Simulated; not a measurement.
Geometry optimisation, DFT PBEsol, scalar-relativistic, plane waves, PAW.

Input:

```yaml
crystal:
  lattice:
    - [6.4988, 0.0, 0.0]
    - [0.0, 5.2038, 0.0]
    - [0.0, 0.0, 18.566147]
  atoms:
    - { symbol: Zn, position: [0.25, 0.0, 0.0538615] }
    - { symbol: Zn, position: [0.5, 0.5, 0.1043847] }
    - { symbol: O, position: [0.25, 0.3821, 0.0538615] }
    - { symbol: O, position: [0.0, 0.8821, 0.1043847] }
    - { symbol: Zn, position: [0.0, 0.0, 0.205431] }
    - { symbol: Zn, position: [0.25, 0.5, 0.2559542] }
    - { symbol: O, position: [0.0, 0.3821, 0.205431] }
    - { symbol: O, position: [0.25, 0.8821, 0.2559542] }
    - { symbol: Zn, position: [0.25, 0.0, 0.3570006] }
    - { symbol: Zn, position: [0.0, 0.5, 0.4075238] }
    - { symbol: O, position: [0.25, 0.3821, 0.3570006] }
    - { symbol: O, position: [0.0, 0.8821, 0.4075238] }
    - { symbol: Zn, position: [0.75, 0.0, 0.0538615] }
    - { symbol: Zn, position: [1.0, 0.5, 0.1043847] }
    - { symbol: O, position: [0.75, 0.3821, 0.0538615] }
    - { symbol: O, position: [0.5, 0.8821, 0.1043847] }
    - { symbol: Zn, position: [0.5, 0.0, 0.205431] }
    - { symbol: Zn, position: [0.75, 0.5, 0.2559542] }
    - { symbol: O, position: [0.5, 0.3821, 0.205431] }
    - { symbol: O, position: [0.75, 0.8821, 0.2559542] }
    - { symbol: Zn, position: [0.75, 0.0, 0.3570006] }
    - { symbol: Zn, position: [0.5, 0.5, 0.4075238] }
    - { symbol: O, position: [0.75, 0.3821, 0.3570006] }
    - { symbol: O, position: [0.5, 0.8821, 0.4075238] }
    - { symbol: As, position: [0.9184159, 0.2428537, 0.5152468], spin: 1.0 }
magnetization:
  spin_polarized: true
basis:
  ecutwfc: 420.0
kpoints:
  mp_grid: { grid: [2, 2, 1] }
hamiltonian:
  xc: pbesol
  pseudopotentials: { kind: paw, paw: { folder: soft_1 } }
scf:
  occupations: { method: gaussian, width: 0.02 }
  lower_state_search: "off"
relax:
  f_tol: 0.03
  max_steps: 60
  adjacent_minimum: "off"
  constraints: [{ sites: [0, 1, 2, 3, 12, 13, 14, 15] }]
```

Command:

```bash
$ dft run input.yaml --threads 4 --pin off --max-ram 10240MiB --backend cpu --events-out ev --progress --plain --runs-dir out
```

Where does it end, and by what steps?

The forces met the threshold. Limits of this set-up: coarse k mesh, thin slab, slab without dipole correction, PAW files made for another functional, a typed lattice constant that wasn't relaxed here. After 7 steps the energy has fallen by 1.881 eV; As25 moved furthest, 1.05 Å. Joined: O12–As25 (2.79 → 1.90 Å).

| step | energy less start (eV) | largest force component (eV/Å) | accepted |
| --- | --- | --- | --- |
| 0 | 0.0000 | 1.154 | yes |
| 1 | -0.5549 | 1.282 | yes |
| 2 | -1.0737 | 1.382 | yes |
| 3 | -1.5571 | 0.869 | yes |
| 4 | -1.7510 | 0.623 | yes |
| 5 | -1.8373 | 0.484 | yes |
| 6 | -1.8752 | 0.115 | yes |
| 7 | -1.8811 | 0.024 | yes |

```xyz
25
Lattice="6.4988 0.0000 0.0000 0.0000 5.2038 0.0000 0.0000 0.0000 18.5661" Properties=species:S:1:pos:R:3
Zn 1.625 0.000 1.000
Zn 3.249 2.602 1.938
O 1.625 1.988 1.000
O 0.000 4.590 1.938
Zn -0.004 0.068 3.807
Zn 1.597 2.666 4.723
O -0.003 2.025 3.832
O 1.610 4.643 4.733
Zn 1.668 0.066 6.619
Zn -0.007 2.504 7.774
O 1.578 2.034 6.612
O -0.008 4.570 7.597
Zn 4.874 0.000 1.000
Zn 6.499 2.602 1.938
O 4.874 1.988 1.000
O 3.249 4.590 1.938
Zn 3.243 0.070 3.817
Zn 4.892 2.664 4.718
O 3.244 2.034 3.859
O 4.879 4.642 4.729
Zn 4.814 0.065 6.613
Zn 3.245 2.786 7.172
O 4.909 2.033 6.607
O 3.243 4.622 7.491
As 6.474 0.438 9.169
```

Whether the end is a true minimum wasn't checked by a vibrational analysis.

Run time: 100 s on 4 threads of Arm Neoverse V2 (shared host), peak memory 2.1 GiB.
